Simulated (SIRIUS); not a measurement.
Runs of SIRIUS 7.10.0 on Si. Symmetry: I4/mmm, No. 139, tetragonal system. Conventional cell: a = 3.254 Å, b = 3.254 Å, c = 2.641 Å, α = 90.00°, β = 90.00°, γ = 90.00°. Around Si (site symmetry 4/mmm) lie 10 Si at 2.64 to 2.65 Å. This isn't the form of Si at room conditions, which is diamond.

```tsv
potentials or basis	cutoff (eV)	radial cutoff for the potentials' integrals	gap on the mesh (eV)	pressure (GPa)
PseudoDojo 0.4.1 PBE standard (scalar relativistic)	490	6.5 bohr	none	3.5
GBRV 1.5 PBE (ultrasoft)	557	-	none	(a)
SSSP 1.3.0 PBE efficiency	828	-	none	3.5
SG15 1.2 PBE (norm-conserving)	828	6.5 bohr	none	3.8
JTH 2.0 PBE (PAW)	557	-	none	3.6
PseudoDojo 0.5 PBE stringent (scalar relativistic)	490	6.5 bohr	none	3.5
PseudoDojo 0.4 PBE stringent (scalar relativistic)	490	6.5 bohr	none	3.5
```

Alike in all rows: task single point; level PBE; no spin polarisation; cell as given; k mesh 13 × 13 × 13; smearing fermi-dirac 0.05 eV.

Q: Fill in the values left out.

A: (a) 3.4.

A gap of «none» marks a metal or a gap under the smearing width.

Cost: 7 timed runs behind this (PBE single point) took 9.8 to 21 s of wall time each (median 12 s), on one thread of Arm Neoverse V2. The hosts were shared with other jobs, which can slow a run.
